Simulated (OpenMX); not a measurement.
A run of OpenMX 3.8.5 is set up as follows.

ZrB.dat

```
System.CurrrentDirectory             ./
System.Name                          ZrB
DATA.PATH                            ./DFT_DATA13
level.of.stdout                      1
level.of.fileout                     0
Species.Number                       2
<Definition.of.Atomic.Species
  Zr  Zr7.0-s3p2d2           Zr_PBE13
  B   B7.0-s2p2d1            B_PBE13
Definition.of.Atomic.Species>

Atoms.Number                         2
Atoms.SpeciesAndCoordinates.Unit     FRAC
<Atoms.SpeciesAndCoordinates
    1  Zr    0.0000000000    0.0000000000    0.0000000000   6.000  6.000
    2  B     0.5000000000    0.5000000000    0.5000000000   1.500  1.500
Atoms.SpeciesAndCoordinates>

Atoms.UnitVectors.Unit               Ang
<Atoms.UnitVectors
     0.0000000000    2.3250000000    2.3250000000
     2.3250000000    0.0000000000    2.3250000000
     2.3250000000    2.3250000000    0.0000000000
Atoms.UnitVectors>

scf.XcType                           GGA-PBE
scf.SpinPolarization                 off
scf.ElectronicTemperature            580.226
scf.energycutoff                     350.0
scf.maxIter                          100
scf.EigenvalueSolver                 band
scf.Kgrid                            11 11 11
scf.Mixing.Type                      rmm-diisk
scf.Init.Mixing.Weight               0.05
scf.Min.Mixing.Weight                0.001
scf.Max.Mixing.Weight                0.3
scf.Mixing.History                   25
scf.Mixing.StartPulay                8
scf.criterion                        1.0e-8
scf.stress.tensor                    on
MD.Type                              nomd
```

Potentials or basis: OpenMX 2013 PBE set, Zr7.0-s3p2d2, B7.0-s2p2d1, grid cutoff 350 Ry.

The run is started by

```bash
$ openmx ZrB.dat -nt 1 > ZrB.std
```

Task: Predict the band gap on the k mesh.

Result: None (metal or under the smearing width).

Task: What does it give for the pressure?

Result: 35.2 GPa.

Caveat: the pressure on the cell as given is tens of GPa; the basis of atomic orbitals isn't converged, which shifts pressures, moduli and gaps.

Timing: the PBE single point behind this (2 atoms in its input) took 1.7 min of wall time on one thread of Arm Neoverse V1. The host was shared with other jobs.
